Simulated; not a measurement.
# TiAl3: how settings move the results, part 4 of 4

The task, for TiAl3: relax the cell with several choices of cutoff.

DFT r2SCAN, scalar-relativistic, plane waves, PAW. Earlier steps stand in the parts before.

## (6) Relaxation, cutoff: 650 eV

input.yaml

```yaml
crystal:
  lattice:
    - [2.839677, 0.0, 0.0]
    - [0.0, 4.681264, 0.0]
    - [0.0, 0.0, 4.900742]
  atoms:
    - { symbol: Ti, position: [0.0, 0.5, 0.165916] }
    - { symbol: Al, position: [0.5, 0.5, 0.667271] }
    - { symbol: Al, position: [0.5, 0.0, 0.330912] }
    - { symbol: Al, position: [0.0, 0.0, 0.8359] }
basis:
  ecutwfc: 650
kpoints:
  mp_grid: { grid: [14, 10, 10] }
hamiltonian:
  xc: r2scan
scf:
  occupations: { method: gaussian, width: 0.1 }
output:
  forces: true
  stress: true
  eigenvalues: true
relax:
  adjacent_minimum: "off"
  f_tol: 0.01
  max_steps: 60
  cell: { stress_tol: 0.05 }
```

Command:

```bash
> dft run input.yaml --threads 1 --pin off --max-ram 2560MiB --backend cpu --events-out ev --progress --plain --runs-dir out
```

Standard output:

```text
Warning: RAYON_NUM_THREADS=1 ignored (pool sized by the plan → 1); use --threads N
Engine: dft, x86_64-unknown-linux-gnu
Pseudopotentials: kind: paw
Pseudopotential: Ti, paw, valence charge 12, recommended cutoff 500 eV (meta_gga), Ti.paw
Pseudopotential: Al, paw, valence charge 3, recommended cutoff 500 eV (meta_gga), Al.paw
Functional definition: r2SCAN
  parameter k0 = 0.174
  parameter k1 = 0.065
  parameter a1 = 4.9479
  exchange = r2scan_x(k0 = k0, k1 = k1, a1 = a1)
  correlation = r2scan_c
Crystal: 4 atoms, lattice volume = 65.147 Å³
Basis set: ecut = 650 eV, 2461 PW (Γ), exchange–correlation on 96×160×180 points (64 copies of the dense FFT grid, shifted against one another)
Bands: 15, of which v1, the nominal top of the filled ones, is band 11 counted from 1 (10 counted from 0)
Symmetry: 4 space group operations
Space group: Pmm2 (ITA 25), of the structure as read, at distance tolerance 4.0e-5 Å
k-points: 288 of 1400 (time reversal used)
Non-local potential: Ti, projectors of the file, l = 0: 3, l = 1: 2, l = 2: 3, l = 3: 1
Non-local potential: Al, projectors of the file, l = 0: 2, l = 1: 2, l = 2: 1
PAW form: soft (Blöchl's): semilocal exchange-correlation on the pseudo side does not see the compensation charge
PAW frozen core: Ti, regenerated for the run's functional (the file was generated under x = pbe(κ = 0.804, μ = 0.2195149727645171), c = pbe(β = 0.06672455060314922))
PAW frozen core: Al, regenerated for the run's functional (the file was generated under x = pbe(κ = 0.804, μ = 0.2195149727645171), c = pbe(β = 0.06672455060314922))
PAW one-centre angular grid: Ti, 590 points (default); XC on 160 Gauss nodes
PAW one-centre angular grid: Al, 302 points (default); XC on 160 Gauss nodes
Initial density: superposition of atomic densities (neutral atoms: chi_scale 0, normalization atom), corrected by the library's trained network
Initial wavefunctions: pseudopotential atomic-orbital guess
Functional: x = r2scan, c = r2scan; τ floored in thin density (d = 2e-4 eV/Å³)
SCF iter   1: F=—  HF=-4126.612199 eV  |F-HF|=—  |Δ(HF+E_count)|=         —  Δρ=1.09e-2  dr2=1.12e-1  dr2_τ=2.34e-2  ethr=1.77e-3  ⟨swp⟩=5.6  Hψ=25523  notcnv=0
preconditioner: auto → Kerker (q_TF=auto, 2.259 Å⁻¹)  [metal: Δε(μ)=0.004 eV  Ē_g=5.719 eV  σ=0.100 eV  W_gap=0.02  n_scr=10 (ndim 8)  ℏωp=16.6 eV  f_vac=0.000  D(μ)=2.56/eV (n_scr^D=20)]
SCF iter   2: F=—  HF=-4126.650083 eV  |F-HF|=—  |Δ(HF+E_count)|=   3.79e-2  Δρ=5.10e-3  dr2=2.81e-2  dr2_τ=2.95e-3  ethr=5.34e-4  ⟨swp⟩=2.8  Hψ=10743  notcnv=0  defer=31
SCF iter   3: F=—  HF=-4126.647878 eV  |F-HF|=—  |Δ(HF+E_count)|=   2.20e-3  Δρ=2.49e-3  dr2=5.21e-3  dr2_τ=8.43e-5  ethr=1.34e-4  ⟨swp⟩=2.0  Hψ=6024  notcnv=0  defer=31
SCF iter   4: F=—  HF=-4126.647235 eV  |F-HF|=—  |Δ(HF+E_count)|=   6.43e-4  Δρ=2.95e-4  dr2=6.98e-5  dr2_τ=5.77e-6  ethr=2.48e-5  ⟨swp⟩=2.5  Hψ=6092  notcnv=0  defer=31
SCF iter   5: F=—  HF=-4126.647224 eV  |F-HF|=—  |Δ(HF+E_count)|=   1.13e-5  Δρ=8.83e-5  dr2=5.52e-6  dr2_τ=3.67e-7  ethr=3.32e-7  ⟨swp⟩=2.3  Hψ=7134  notcnv=0  defer=31
SCF iter   6: F=—  HF=-4126.647223 eV  |F-HF|=—  |Δ(HF+E_count)|=   8.37e-7  Δρ=1.94e-5  dr2=3.26e-7  dr2_τ=1.74e-8  ethr=2.63e-8  ⟨swp⟩=2.4  Hψ=5961  notcnv=0  defer=31
SCF iter   7: F=-4126.647223 eV  HF=-4126.647223 eV  |F-HF|=1.48e-8  |Δ(HF+E_count)|=   3.41e-8  Δρ=4.24e-6  dr2=1.90e-8  dr2_τ=7.05e-10  ethr=4.76e-10  ⟨swp⟩=5.4  Hψ=18726  notcnv=0
SCF 1 converged in 7 iterations: F = -4126.647223 eV  dr2 = 1.90e-8
relax step   1: F+E_penalty+E_count = -4126.64722301 eV  Δ(F+E_penalty+E_count) = +0.000e0 eV  max|allowed force component| = 4.042e-2 eV/Å  Δτ_max = 0.0000 Å  P = -2.162 GPa  Ω = 65.147 Å³  (7 SCF iters, dr2 threshold 1.00e-7 eV, accepted)
Crystal: 4 atoms, lattice volume = 63.006 Å³
Basis set: ecut = 650 eV, 2361 PW (Γ), exchange–correlation on 96×160×180 points (64 copies of the dense FFT grid, shifted against one another)
Initial density: handed on by an earlier stage of this run
Initial wavefunctions: those handed on with the density
iter 1 solved again at ethr=4.37e-5 eV; its pass at ethr=3.10e-3 eV (dr2=9.17e-3 eV) is discarded
SCF iter   1: F=—  HF=-4126.636350 eV  |F-HF|=—  |Δ(HF+E_count)|=         —  Δρ=2.46e-3  dr2=9.23e-3  dr2_τ=2.01e-2  ethr=4.37e-5  ⟨swp⟩=1.0  Hψ=28862  notcnv=0
preconditioner: auto → Kerker (q_TF=auto, 2.272 Å⁻¹)  [metal: Δε(μ)=0.011 eV  Ē_g=5.775 eV  σ=0.100 eV  W_gap=0.06  n_scr=10 (ndim 8)  ℏωp=16.9 eV  f_vac=0.000  D(μ)=2.31/eV (n_scr^D=12)]
SCF iter   2: F=—  HF=-4126.659458 eV  |F-HF|=—  |Δ(HF+E_count)|=   2.31e-2  Δρ=1.42e-3  dr2=1.36e-3  dr2_τ=1.48e-4  ethr=4.37e-5  ⟨swp⟩=2.0  Hψ=7424  notcnv=0
SCF iter   3: F=—  HF=-4126.659278 eV  |F-HF|=—  |Δ(HF+E_count)|=   1.80e-4  Δρ=8.00e-4  dr2=7.64e-4  dr2_τ=2.55e-5  ethr=6.46e-6  ⟨swp⟩=2.3  Hψ=5889  notcnv=0
SCF iter   4: F=—  HF=-4126.659172 eV  |F-HF|=—  |Δ(HF+E_count)|=   1.06e-4  Δρ=1.83e-4  dr2=3.38e-5  dr2_τ=2.88e-6  ethr=3.64e-6  ⟨swp⟩=1.6  Hψ=4883  notcnv=0
SCF iter   5: F=—  HF=-4126.659166 eV  |F-HF|=—  |Δ(HF+E_count)|=   5.95e-6  Δρ=4.20e-5  dr2=8.95e-7  dr2_τ=6.00e-8  ethr=1.61e-7  ⟨swp⟩=2.4  Hψ=6131  notcnv=0
SCF iter   6: F=-4126.659166 eV  HF=-4126.659166 eV  |F-HF|=1.13e-7  |Δ(HF+E_count)|=   1.60e-7  Δρ=1.01e-5  dr2=1.42e-7  dr2_τ=3.68e-9  ethr=1.90e-9  ⟨swp⟩=5.1  Hψ=18967  notcnv=0
SCF 2 converged in 6 iterations: F = -4126.659166 eV  dr2 = 1.42e-7
relax step   2: F+E_penalty+E_count = -4126.65916601 eV  Δ(F+E_penalty+E_count) = -1.194e-2 eV  max|allowed force component| = 4.595e-2 eV/Å  Δτ_max = 0.0158 Å  P = +1.411 GPa  Ω = 63.006 Å³  energy of the carried Pulay correction = +1.172e-4 eV  (6 SCF iters, dr2 threshold 4.00e-7 eV, accepted)
Crystal: 4 atoms, lattice volume = 63.810 Å³
Basis set: ecut = 650 eV, 2409 PW (Γ), exchange–correlation on 96×160×180 points (64 copies of the dense FFT grid, shifted against one another)
iter 1 solved again at ethr=5.38e-6 eV; its pass at ethr=3.10e-3 eV (dr2=1.13e-3 eV) is discarded
SCF iter   1: F=—  HF=-4126.660810 eV  |F-HF|=—  |Δ(HF+E_count)|=         —  Δρ=7.28e-4  dr2=1.04e-3  dr2_τ=1.70e-3  ethr=5.38e-6  ⟨swp⟩=2.4  Hψ=27460  notcnv=0
preconditioner: auto → Kerker (q_TF=auto, 2.267 Å⁻¹)  [metal: Δε(μ)=0.005 eV  Ē_g=5.735 eV  σ=0.100 eV  W_gap=0.03  n_scr=10 (ndim 8)  ℏωp=16.8 eV  f_vac=0.000  D(μ)=2.37/eV (n_scr^D=12)]
SCF iter   2: F=—  HF=-4126.663047 eV  |F-HF|=—  |Δ(HF+E_count)|=   2.24e-3  Δρ=4.88e-4  dr2=1.73e-4  dr2_τ=1.97e-5  ethr=4.97e-6  ⟨swp⟩=2.1  Hψ=6864  notcnv=0
SCF iter   3: F=—  HF=-4126.663023 eV  |F-HF|=—  |Δ(HF+E_count)|=   2.50e-5  Δρ=2.32e-4  dr2=6.42e-5  dr2_τ=2.40e-6  ethr=8.23e-7  ⟨swp⟩=2.2  Hψ=5566  notcnv=0
SCF iter   4: F=—  HF=-4126.663010 eV  |F-HF|=—  |Δ(HF+E_count)|=   1.22e-5  Δρ=7.70e-5  dr2=7.66e-6  dr2_τ=3.18e-7  ethr=3.06e-7  ⟨swp⟩=1.0  Hψ=4357  notcnv=0
SCF iter   5: F=-4126.663009 eV  HF=-4126.663009 eV  |F-HF|=1.87e-7  |Δ(HF+E_count)|=   1.54e-6  Δρ=1.66e-5  dr2=2.74e-7  dr2_τ=6.01e-9  ethr=1.90e-9  ⟨swp⟩=2.8  Hψ=14842  notcnv=0
the search or the solves at the SCF's close seem to have found levels that the self-consistency loop had missed (the run counts 1). By its estimate they hold under 1e-12 electrons; where the run keeps them, the occupations were computed again with them
SCF 3 converged in 5 iterations: F = -4126.663009 eV  dr2 = 2.74e-7
relax step   3: F+E_penalty+E_count = -4126.66300855 eV  Δ(F+E_penalty+E_count) = -3.843e-3 eV  max|allowed force component| = 1.113e-2 eV/Å  Δτ_max = 0.0030 Å  P = -0.000 GPa  Ω = 63.810 Å³  energy of the carried Pulay correction = +7.276e-5 eV  (5 SCF iters, dr2 threshold 4.00e-7 eV, accepted)
Crystal: 4 atoms, lattice volume = 63.817 Å³
iter 1 solved again at ethr=2.31e-7 eV; its pass at ethr=3.10e-3 eV (dr2=4.85e-5 eV) is discarded
SCF iter   1: F=—  HF=-4126.663057 eV  |F-HF|=—  |Δ(HF+E_count)|=         —  Δρ=2.34e-4  dr2=4.87e-5  dr2_τ=4.50e-5  ethr=2.31e-7  ⟨swp⟩=2.0  Hψ=26571  notcnv=0
preconditioner: auto → Kerker (q_TF=auto, 2.267 Å⁻¹)  [metal: Δε(μ)=0.002 eV  Ē_g=5.732 eV  σ=0.100 eV  W_gap=0.01  n_scr=10 (ndim 8)  ℏωp=16.8 eV  f_vac=0.000  D(μ)=2.32/eV (n_scr^D=12)]
SCF iter   2: F=—  HF=-4126.663101 eV  |F-HF|=—  |Δ(HF+E_count)|=   4.37e-5  Δρ=1.40e-4  dr2=1.42e-5  dr2_τ=5.10e-7  ethr=2.31e-7  ⟨swp⟩=2.8  Hψ=7082  notcnv=0
SCF iter   3: F=—  HF=-4126.663100 eV  |F-HF|=—  |Δ(HF+E_count)|=   7.80e-7  Δρ=8.20e-5  dr2=6.54e-6  dr2_τ=1.90e-7  ethr=6.77e-8  ⟨swp⟩=2.3  Hψ=5381  notcnv=0
SCF iter   4: F=—  HF=-4126.663100 eV  |F-HF|=—  |Δ(HF+E_count)|=   4.93e-7  Δρ=2.54e-5  dr2=4.54e-7  dr2_τ=5.05e-8  ethr=3.11e-8  ⟨swp⟩=2.4  Hψ=5964  notcnv=0
SCF iter   5: F=-4126.663100 eV  HF=-4126.663100 eV  |F-HF|=4.83e-9  |Δ(HF+E_count)|=   6.99e-8  Δρ=7.46e-6  dr2=2.69e-8  dr2_τ=8.78e-10  ethr=2.61e-10  ⟨swp⟩=2.8  Hψ=15242  notcnv=0
SCF 4 converged in 5 iterations: F = -4126.663100 eV  dr2 = 2.69e-8
relax step   4: F+E_penalty+E_count = -4126.66309982 eV  Δ(F+E_penalty+E_count) = -9.128e-5 eV  max|allowed force component| = 3.294e-3 eV/Å  Δτ_max = 0.0025 Å  P = -0.003 GPa  Ω = 63.817 Å³  energy of the carried Pulay correction = +7.235e-5 eV  (5 SCF iters, dr2 threshold 5.47e-8 eV, accepted)
Initial wavefunctions: pseudopotential atomic-orbital guess (no wavefunctions were taken with the density)
iter 1 solved again at ethr=7.93e-8 eV; its pass at ethr=3.10e-3 eV (dr2=1.67e-5 eV) is discarded
SCF iter   1: F=—  HF=-4126.663027 eV  |F-HF|=—  |Δ(HF+E_count)|=         —  Δρ=1.85e-5  dr2=3.91e-8  dr2_τ=3.62e-7  ethr=7.93e-8  ⟨swp⟩=2.6  Hψ=35898  notcnv=0
preconditioner: auto → Kerker (q_TF=auto, 2.267 Å⁻¹)  [metal: Δε(μ)=0.004 eV  Ē_g=5.733 eV  σ=0.100 eV  W_gap=0.02  n_scr=10 (ndim 8)  ℏωp=16.8 eV  f_vac=0.000  D(μ)=2.33/eV (n_scr^D=12)]
SCF iter   2: F=—  HF=-4126.663026 eV  |F-HF|=—  |Δ(HF+E_count)|=   9.46e-7  Δρ=9.85e-6  dr2=1.33e-8  dr2_τ=1.17e-8  ethr=1.86e-10  ⟨swp⟩=2.0  Hψ=6923  notcnv=0
SCF iter   3: F=—  HF=-4126.663026 eV  |F-HF|=—  |Δ(HF+E_count)|=   1.88e-8  Δρ=2.00e-6  dr2=3.94e-9  dr2_τ=2.43e-10  ethr=6.34e-11  ⟨swp⟩=2.0  Hψ=7344  notcnv=0
SCF iter   4: F=—  HF=-4126.663026 eV  |F-HF|=—  |Δ(HF+E_count)|=  4.33e-10  Δρ=5.72e-7  dr2=1.32e-10  dr2_τ=2.79e-11  ethr=1.88e-11  ⟨swp⟩=2.1  Hψ=5200  notcnv=0
SCF iter   5: F=-4126.663026 eV  HF=-4126.663026 eV  |F-HF|=8.19e-12  |Δ(HF+E_count)|=  5.55e-11  Δρ=2.13e-7  dr2=3.02e-11  dr2_τ=4.31e-12  ethr=1.00e-12  ⟨swp⟩=4.0  Hψ=14309  notcnv=0
SCF 5 converged in 5 iterations: F = -4126.663026 eV  dr2 = 3.02e-11
relax step   5: F+E_penalty+E_count = -4126.66302595 eV  Δ(F+E_penalty+E_count) = +7.387e-5 eV  max|allowed force component| = 3.288e-3 eV/Å  Δτ_max = 0.0000 Å  P = -0.003 GPa  Ω = 63.817 Å³  stress off target by 1.18e-2 GPa  SCF on the basis re-selected at this cell (its energy is not comparable with the rows above)  (5 SCF iters)
basis re-selected at this cell: Δ(F+E_penalty+E_count) = +7.387e-5 eV, ΔP = -0.000 GPa vs the last step (what re-selecting the basis moved, of the pressure what is left beyond the Pulay correction that the steps carried, after the strain that the cell walked since its last selection, with what the two solves' SCF thresholds leave and, on support functions, any second-order correction that the steps lacked; it is no measure of the basis error at this ecutwfc). This SCF's stress stands 1.18e-2 GPa from its target on what of the cell is left free (relax.cell.stress_tol is 5.00e-2 GPa) and its largest allowed force component is 3.29e-3 eV/Å (relax.f_tol is 1.00e-2 eV/Å): within both
SCF converged after 5 iterations
Free energy (F): -4126.663026 eV
Harris-Foulkes:  -4126.663026 eV  (|F-HF|=8.19e-12)
Internal energy: -4126.651397 eV  (E = F + TS)
E sigma→0 (E₀):  -4126.657212 eV
Entropy (-TS):   -0.011629 eV (-2.907 meV/atom)
Fermi energy:    9.588682 eV
--- Per-component energies (eV) ---
  E_band       = -168.103542
  E_kinetic    = 344.271647
  E_local      = -1284.532562  (includes V_loc(G=0)·N_el)
  E_nonlocal   = 37.338230
  E_hartree    = 570.579590
  E_xc         = -204.204494
  E_vxc        = -227.735325  (∫ρ·V_xc dr)
  E_paw        = -2476.872280  (= ΣΔE_a)
  E_vpaw       = -191.404085  (= ΣTr[D̂ρ^β])
  E_aug_tail   = 0.000011  (compensation charges beyond the density's cutoff)
  E_vtau       = 12.799585  (kinetic-family band-sum trace: ∫τ·v_τ [+ j·A + Jᵃ·Aᵃ] dr)
  E_ewald      = -1112.797760
  E_core_change = -0.433781  (= ΣΔE_core)
  E_smearing   = -0.011629  (= −TS)
  E_closure    = -0.000000  (closes the sum)
  Σ components = -4126.663026   (vs F -4126.663026, Δ=0.00e0)
--- Forces (eV/Å), atoms counted from 1 ---
  atom   1  Ti     0.00000000     0.00000000    -0.00328794
  atom   2  Al     0.00000000     0.00000000     0.00263198
  atom   3  Al     0.00000000     0.00000000     0.00005990
  atom   4  Al     0.00000000     0.00000000     0.00059468
  max |Σ_I F_I| component: 1.39e-6 eV/Å
--- Stress (GPa, compression-positive) ---
        0.002342       0.000000       0.000000
        0.000000      -0.011769       0.000000
        0.000000       0.000000      -0.000147
  P = ⅓ Tr σ = -0.0032 GPa (-0.032 kbar)
--- Band table (eV; the first three rows and the last of 288) ---
  k-point 0: bands = ["-49.2436", "-24.5248", "-24.5209", "-24.0824", "-1.2920", "4.1223", "5.3689", "5.6512", "6.7280", "8.6981", "9.1112", "12.3440", "12.3856", "12.4049", "12.4083"]
  k-point 1: bands = ["-49.2436", "-24.5247", "-24.5212", "-24.0824", "-1.2277", "3.6704", "5.5481", "5.6636", "7.1036", "8.6540", "9.0675", "12.0367", "12.3345", "12.3380", "12.4060"]
  k-point 2: bands = ["-49.2436", "-24.5247", "-24.5218", "-24.0824", "-1.0374", "2.8502", "5.6973", "5.8391", "7.8693", "8.5393", "8.9194", "11.6593", "12.2328", "12.3100", "12.4091"]
  k-point 287: bands = ["-49.1731", "-24.6333", "-24.4605", "-24.4539", "5.4912", "5.7914", "6.0126", "6.1207", "6.5395", "6.7733", "8.7306", "9.4044", "10.7717", "11.9207", "12.2299"]
--- Relaxed structure (4 steps of the walk, 4 accepted, 1 SCFs on fresh bases) ---
  F+E_penalty+E_count = -4126.66302595 eV   max|allowed force component| = 3.288e-3 eV/Å   (the final SCF, on the basis selected at the relaxed cell)
  cell:  # Å, volume = 63.8170 Å³
    - [2.784730550782558, 0.0, 0.0]
    - [0.0, 4.674765722112226, 0.0]
    - [0.0, 0.0, 4.902229516874295]
  atoms:
    - { symbol: Ti, position: [0.0, 0.5, 0.16381210728372528] }
    - { symbol: Al, position: [0.5, 0.5, 0.6639588382962364] }
    - { symbol: Al, position: [0.5, 0.0, 0.33361374542105776] }
    - { symbol: Al, position: [0.0, 0.0, 0.8386143089989806] }
```

Run time: 12 min. Hardware: 1 thread of Intel Xeon at 2.50GHz (Skylake/Cascade Lake), shared host; peak memory 0.93 GiB.

Relaxation path:

| step | energy from step 1 (eV/cell) | largest force component (eV/Å) | pressure (GPa) | volume (Å³) |
| --- | --- | --- | --- | --- |
| 1 | 0.0000 | 0.0404 | -2.16 | 65.15 |
| 2 | -0.0119 | 0.0459 | 1.41 | 63.01 |
| 3 | -0.0158 | 0.0111 | 0.00 | 63.81 |
| 4 | -0.0159 | 0.0033 | 0.00 | 63.82 |
| 5 | -0.0158 | 0.0033 | 0.00 | 63.82 |

Step 1 is the start. Step 5 repeats the geometry before it on a plane-wave basis chosen anew for that cell, so its energy need not be comparable with the rows above.

|  | before | after | change |
| --- | --- | --- | --- |
| a (Å) | 2.840 | 2.785 | -1.9 % |
| b (Å) | 4.681 | 4.675 | -0.1 % |
| c (Å) | 4.901 | 4.902 | 0.0 % |
| volume (Å³/atom) | 16.29 | 15.95 | -2.0 % |
| shortest distance (Å) | 2.811 | 2.785 | -0.9 % |
| space group (0.01 Å) | Pmm2 | Pmm2 | same |

Forces and stress were held to the start's 4 operations: a distortion of lower symmetry was not tested.

Result: -1031.6643 eV/atom at zero smearing, volume 15.95 Å³/atom and no gap on the mesh.

## (7) The sweep of the cutoff of a full relaxation side by side

Each run relaxed cell and atoms to zero pressure from the same start. Lengths are those of the conventional cell, space group Pmm2. The stress that the relaxation follows holds a correction for the finite cutoff (Pulay stress).

```tsv
cutoff	a (Å)	b (Å)	c (Å)	volume (Å³/atom)	volume against 650	gap on the mesh (eV)	CPU time
250	2.788	4.726	4.936	16.26	+1.9 %	metal	9.6 min
350	2.785	4.673	4.901	15.94	-0.1 %	metal	7.4 min
500	2.785	4.675	4.902	15.95	-0.0 %	metal	9.9 min
520	2.785	4.675	4.902	15.95	-0.0 %	metal	9.7 min
650	2.785	4.675	4.902	15.95	+0.0 %	metal	12 min
```

The times were taken beside other jobs on the same host; read them as orders of magnitude.

## (8) Results

What follows sums up all 4 parts.

| quantity | value |
| --- | --- |
| relaxed volume by cutoff (Å³/atom) | 250: 16.26; 350: 15.94; 500: 15.95; 520: 15.95; 650: 15.95 |

What this shows: The relaxed volumes span 2.0 %. From 350 eV on the volume holds to 0.5 %, at 0.64 of the time of the best run. In some runs cutoff or mesh lie under the advised values, so their numbers carry a basis error.
